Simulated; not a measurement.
# CuO2 (Cmcm): band structure with PBEsol

Aim: the band structure of CuO2 with PBEsol.

Everything below comes from runs of the program. Logs are shortened: lines on timing, memory, paths and dates and some standing lists are left out, and cuts for length are marked.

## Step 1: The structure

Symmetry: Cmcm, No. 63, orthorhombic system. Conventional cell: a = 2.825 Å, b = 10.421 Å, c = 4.343 Å, α = 90.00°, β = 90.00°, γ = 90.00°. Cu (site symmetry m2m) has 4 O at 1.86 to 1.90 Å as nearest neighbours. O (site symmetry m2m) has 2 Cu at 1.90 Å as nearest neighbours. O (site symmetry m2m) is surrounded by 2 Cu at 1.86 Å.

The cell comes from a database or a generator and needn't be the stable form of this composition.

## Step 2: Band structure, PBEsol

input.yaml

```yaml
crystal:
  lattice:
    - [1.412615, -5.210747, 0.0]
    - [1.412615, 5.210747, 0.0]
    - [0.0, 0.0, 4.343424]
  atoms:
    - { symbol: Cu, position: [0.167253, 0.832747, 0.75] }
    - { symbol: Cu, position: [0.832747, 0.167253, 0.25] }
    - { symbol: O, position: [0.78897, 0.21103, 0.75] }
    - { symbol: O, position: [0.21103, 0.78897, 0.25] }
    - { symbol: O, position: [0.551486, 0.448514, 0.75] }
    - { symbol: O, position: [0.448514, 0.551486, 0.25] }
hamiltonian:
  xc: pbesol
  pseudopotentials: { kind: paw }
kpoints:
  mp_grid: { grid: [10, 10, 6] }
  band_path:
    path:
      - [[0.0, 0.0, 0.0], [0.2683733209, 0.2683733209, 0.0], [0.0, 0.5, 0.0], [0.0, 0.5, 0.5], [0.2683733209, 0.2683733209, 0.5], [0.0, 0.0, 0.5], [0.0, 0.0, 0.0], [-0.5, 0.5, 0.0], [-0.2683733209, 0.7316266791, 0.0], [-0.2683733209, 0.7316266791, 0.5], [-0.5, 0.5, 0.5], [-0.5, 0.5, 0.0]]
      - [[0.0, 0.0, 0.5], [-0.5, 0.5, 0.5]]
    npoints: 14
scf:
  occupations: { method: fermi_dirac, width: 0.05 }
  n_extra_bands: 15
output:
  forces: true
  stress: true
  eigenvalues: true
  fatbands: true
  write_density: true
  write_potential: true
  elf: true
  volumetric_format: npy
```

Potentials or basis: built-in PAW.

Command:

```bash
> dft run input.yaml --threads 2 --pin off --max-ram 5632MiB --backend cpu --events-out ev --progress --plain --runs-dir out
```

The log of the run:

```text
Warning: RAYON_NUM_THREADS=2 ignored (pool sized by the plan → 2); use --threads N
scf.n_extra_bands = 15 over 31 filled bands (N_el = 62.0): the run solves 46 bands
Engine: dft, x86_64-unknown-linux-gnu
Pseudopotentials: kind: paw
Pseudopotential: Cu, paw, valence charge 19, recommended cutoff 420 eV (normal), Cu.paw
Pseudopotential: O, paw, valence charge 6, recommended cutoff 420 eV (normal), O.paw
Functional definition: PBEsol
  exchange = pbesol_x
  correlation = pbesol_c
Crystal: 6 atoms, lattice volume = 63.942 Å³
Basis set: ecut = 420 eV, 1259 PW (Γ), exchange–correlation on 80×80×60 points (8 copies of the dense FFT grid, shifted against one another)
Bands: 46, of which v1, the nominal top of the filled ones, is band 31 counted from 1 (30 counted from 0)
Symmetry: 8 space group operations
Space group: Cmcm (ITA 63), of the structure as read, at distance tolerance 4.0e-5 Å
k-points: 124 of 600
Non-local potential: Cu, projectors of the file, l = 0: 3, l = 1: 2, l = 2: 3, l = 3: 1
Non-local potential: O, projectors of the file, l = 0: 2, l = 1: 2, l = 2: 1
PAW form: soft (Blöchl's): semilocal exchange-correlation on the pseudo side does not see the compensation charge
PAW frozen core: Cu, regenerated for the run's functional, and the local potential with it (the file was generated under x = pbe(κ = 0.804, μ = 0.2195149727645171), c = pbe(β = 0.06672455060314922))
PAW frozen core: O, regenerated for the run's functional, and the local potential with it (the file was generated under x = pbe(κ = 0.804, μ = 0.2195149727645171), c = pbe(β = 0.06672455060314922))
PAW one-centre angular grid: Cu, 590 points (default); XC on 64 Gauss nodes
PAW one-centre angular grid: O, 110 points (default); XC on 64 Gauss nodes
Initial density: superposition of atomic densities (neutral atoms: chi_scale 0, normalization atom), corrected by the library's trained network
Initial wavefunctions: pseudopotential atomic-orbital guess
Functional: x = pbesol(κ = 0.804, μ = 0.12345679012345678), c = pbesol(β = 0.046)
SCF iter   1: F=—  HF=-15411.097462 eV  |F-HF|=—  |Δ(HF+E_count)|=         —  Δρ=1.56e-2  dr2=8.49e-2  ethr=1.77e-3  ⟨swp⟩=5.2  Hψ=21972  notcnv=0  defer=234
preconditioner: auto → LDOS  [metal: Δε(μ)=0.003 eV  Ē_g=16.993 eV  σ=0.050 eV  W_gap=0.02  n_scr=14 (ndim 8)  ℏωp=31.5 eV  f_vac=0.120  D(μ)=4.48/eV (n_scr^D=44)  β→1.0]
SCF iter   2: F=—  HF=-15411.095500 eV  |F-HF|=—  |Δ(HF+E_count)|=   1.96e-3  Δρ=1.77e-2  dr2=9.93e-2  ethr=1.37e-4  ⟨swp⟩=2.0  Hψ=11613  notcnv=0  defer=787
SCF iter   3: F=—  HF=-15411.067584 eV  |F-HF|=—  |Δ(HF+E_count)|=   2.79e-2  Δρ=6.37e-3  dr2=1.92e-2  ethr=1.37e-4  ⟨swp⟩=2.0  Hψ=9585  notcnv=0  defer=787
SCF iter   4: F=—  HF=-15411.065650 eV  |F-HF|=—  |Δ(HF+E_count)|=   1.93e-3  Δρ=1.59e-3  dr2=1.05e-3  ethr=3.10e-5  ⟨swp⟩=1.9  Hψ=5132  notcnv=0  defer=787
SCF iter   5: F=—  HF=-15411.065523 eV  |F-HF|=—  |Δ(HF+E_count)|=   1.28e-4  Δρ=4.72e-4  dr2=1.09e-4  ethr=1.69e-6  ⟨swp⟩=1.8  Hψ=6602  notcnv=0  defer=787
SCF iter   6: F=—  HF=-15411.065515 eV  |F-HF|=—  |Δ(HF+E_count)|=   7.44e-6  Δρ=1.74e-4  dr2=1.55e-5  ethr=1.75e-7  ⟨swp⟩=1.0  Hψ=4917  notcnv=0  defer=787
SCF iter   7: F=—  HF=-15411.065609 eV  |F-HF|=—  |Δ(HF+E_count)|=   9.39e-5  Δρ=6.93e-5  dr2=2.31e-6  ethr=2.51e-8  ⟨swp⟩=1.0  Hψ=4918  notcnv=0  defer=787
SCF iter   8: F=—  HF=-15411.065609 eV  |F-HF|=—  |Δ(HF+E_count)|=   2.24e-7  Δρ=2.49e-5  dr2=2.71e-7  ethr=3.72e-9  ⟨swp⟩=1.0  Hψ=4917  notcnv=0  defer=787
SCF iter   9: F=-15411.065609 eV  HF=-15411.065609 eV  |F-HF|=5.40e-8  |Δ(HF+E_count)|=   1.23e-8  Δρ=9.84e-6  dr2=5.43e-8  ethr=1.61e-10  ⟨swp⟩=12.7  Hψ=36409  notcnv=0
SCF 1 converged in 9 iterations: F = -15411.065609 eV  dr2 = 5.43e-8
NSCF: frozen V_eff on 170 k-points
SCF converged after 9 iterations
Free energy (F): -15411.065609 eV
Harris-Foulkes:  -15411.065609 eV  (|F-HF|=5.40e-8)
Internal energy: -15411.027357 eV  (E = F + TS)
E sigma→0 (E₀):  -15411.046483 eV
Entropy (-TS):   -0.038252 eV (-6.375 meV/atom)
Fermi energy:    7.347545 eV
--- Per-component energies (eV) ---
  E_band       = -1115.946377
  E_kinetic    = 1272.579414
  E_local      = -12224.441593  (includes V_loc(G=0)·N_el)
  E_nonlocal   = 950.284842
  E_hartree    = 5233.222416
  E_xc         = -463.624533
  E_vxc        = -596.902056  (∫ρ·V_xc dr)
  E_paw        = -3829.658666  (= ΣΔE_a)
  E_vpaw       = -983.944401  (= ΣTr[D̂ρ^β])
  E_aug_tail   = 0.009431  (compensation charges beyond the density's cutoff)
  E_ewald      = -6349.952223
  E_core_change = 0.553556  (= ΣΔE_core)
  E_smearing   = -0.038252  (= −TS)
  E_closure    = -0.000000  (closes the sum)
  Σ components = -15411.065609   (vs F -15411.065609, Δ=0.00e0)
--- Forces (eV/Å), atoms counted from 1 ---
  atom   1  Cu     0.00000000    -0.00656559    -0.00000000
  atom   2  Cu     0.00000000     0.00656559     0.00000000
  atom   3  O      0.00000000     0.51732414     0.00000000
  atom   4  O      0.00000000    -0.51732414    -0.00000000
  atom   5  O      0.00000000    -0.37888537    -0.00000000
  atom   6  O      0.00000000     0.37888537     0.00000000
  max |Σ_I F_I| component: 5.55e-17 eV/Å
--- Stress (GPa, compression-positive) ---
      -10.946018      -0.000000      -0.000000
       -0.000000      -8.628082      -0.000000
       -0.000000      -0.000000      -6.597298
  P = ⅓ Tr σ = -8.7238 GPa (-87.238 kbar)
--- Band table (eV; the first three rows and the last of 124) ---
  k-point 0: bands = ["-105.9674", "-105.9669", "-63.7225", "-63.7211", "-63.6125", "-63.6100", "-62.9958", "-62.9917", "-11.8378", "-10.2988", "-10.1331", "-9.4878", "1.1484", "1.3500", "1.3527", "1.5761", "1.7045", "3.0780", "3.9568", "4.0664", "4.2164", "4.4266", "4.7209", "4.9749", "4.9882", "5.6429", "5.9171", "5.9786", "6.2322", "6.2869", "6.7196", "7.2430", "8.3195", "8.6054", "13.1860", "17.4796", "18.1418", "18.7634", "18.9838", "20.1376", "22.9854", "23.7374", "24.0081", "25.7140", "26.9969", "27.0167"]
  k-point 1: bands = ["-105.9673", "-105.9670", "-63.7224", "-63.7212", "-63.6123", "-63.6102", "-62.9956", "-62.9920", "-11.7450", "-10.4140", "-10.0873", "-9.5269", "1.0367", "1.3038", "1.4867", "1.5833", "1.6949", "3.2346", "3.7329", "4.0135", "4.2042", "4.3622", "4.7770", "5.0842", "5.0873", "5.1823", "5.6292", "6.0088", "6.2203", "6.8935", "7.0050", "7.1047", "8.3414", "8.5874", "13.5681", "17.3844", "17.5381", "18.6558", "19.4705", "20.1839", "22.5076", "23.9660", "24.8388", "25.9895", "26.6140", "26.8667"]
  k-point 2: bands = ["-105.9672", "-105.9671", "-63.7221", "-63.7215", "-63.6119", "-63.6106", "-62.9948", "-62.9927", "-11.4850", "-10.7185", "-9.9631", "-9.6378", "0.9656", "1.1821", "1.6042", "1.6692", "1.7685", "2.9986", "3.5422", "3.9266", "4.1863", "4.2602", "4.8687", "4.9376", "5.2807", "5.3564", "5.5748", "5.9163", "6.1997", "6.6304", "7.2635", "7.6492", "8.3979", "8.5377", "14.5426", "16.8355", "17.1276", "17.9390", "20.2334", "20.4741", "22.3911", "24.2974", "25.6297", "26.1258", "26.2323", "26.5189"]
  k-point 123: bands = ["-105.9672", "-105.9672", "-63.7218", "-63.7218", "-63.6113", "-63.6113", "-62.9938", "-62.9938", "-10.9929", "-10.9929", "-9.9685", "-9.9685", "1.6609", "1.6609", "1.7141", "1.7141", "2.2050", "2.2050", "3.3857", "3.3857", "4.1593", "4.1593", "4.7238", "4.7238", "5.2337", "5.2337", "5.4055", "5.4055", "6.7774", "6.7774", "7.4149", "7.4149", "8.5644", "8.5644", "16.5662", "16.5662", "16.8234", "16.8234", "21.8803", "21.8803", "22.8613", "22.8613", "24.0473", "24.0473", "26.0045", "26.0045"]
```

Wall time 16 s (2 threads of Intel Xeon Platinum 8375C at 2.90GHz (Ice Lake), shared host); peak memory 0.71 GiB.

What came out:

- Free energy: -15411.0656 eV
- Pressure: -8.7 GPa
- Largest force: 0.517 eV/Å
- Band gap on the k mesh: none (metal or under the smearing width)

Forces in eV/Å, atoms in the order of the input:
```
Cu   0.000 -0.007  0.000
Cu   0.000  0.007  0.000
O    0.000  0.517  0.000
O    0.000 -0.517  0.000
O    0.000 -0.379  0.000
O    0.000  0.379  0.000
```

Stress tensor (GPa, compression positive):
```
-10.95   0.00   0.00
  0.00  -8.63   0.00
  0.00   0.00  -6.60
```

Levels at the corners of the path, in eV from the Fermi level:
```csv
point,band 29,band 30,band 31,band 32,band 33,band 34
Γ,-1.12,-1.06,-0.63,-0.10,0.97,1.26
X,-1.82,-1.80,-1.27,0.32,0.58,0.59
S,-1.89,-1.72,-1.35,0.34,0.61,0.70
R,-0.80,-0.80,0.26,0.26,0.76,0.76
A,-0.80,-0.80,0.23,0.23,0.72,0.72
Z,-1.03,-1.03,0.29,0.29,1.12,1.12
Γ,-1.12,-1.06,-0.63,-0.10,0.97,1.26
Y,-1.25,-1.25,-0.99,0.36,1.13,1.26
X1,-1.82,-1.80,-1.27,0.32,0.58,0.59
A1,-0.80,-0.80,0.23,0.23,0.72,0.72
T,-0.57,-0.57,0.07,0.07,1.22,1.22
Y,-1.25,-1.25,-0.99,0.36,1.13,1.26
Z,-1.03,-1.03,0.29,0.29,1.12,1.12
T,-0.57,-0.57,0.07,0.07,1.22,1.22
```

Caveat: the pressure holds a Pulay correction of +0.9 GPa for the finite cutoff; the run has no spin polarisation; semilocal functionals often make such compounds metallic where correlation or magnetic order opens a gap, which also shifts bond lengths; the PAW data sets come from PBE, with cores solved anew for the run's functional, which leaves a small shift of forces and pressure. With open d or f shells a metallic result of PBEsol can be an artefact of self-interaction; +U or a hybrid may open a gap.

## Step 3: For comparison

An earlier run on the cell as given: functional PBEsol; potentials or basis built-in PAW; cutoff 420 eV (not typed: the program's choice for these potentials); k mesh 10 × 10 × 6; occupations fermi-dirac, width 0.05 eV; no spin polarisation.

* Pressure: -8.7 GPa
* Largest force: 0.517 eV/Å
* Band gap on the k mesh: none (metal or under the smearing width)
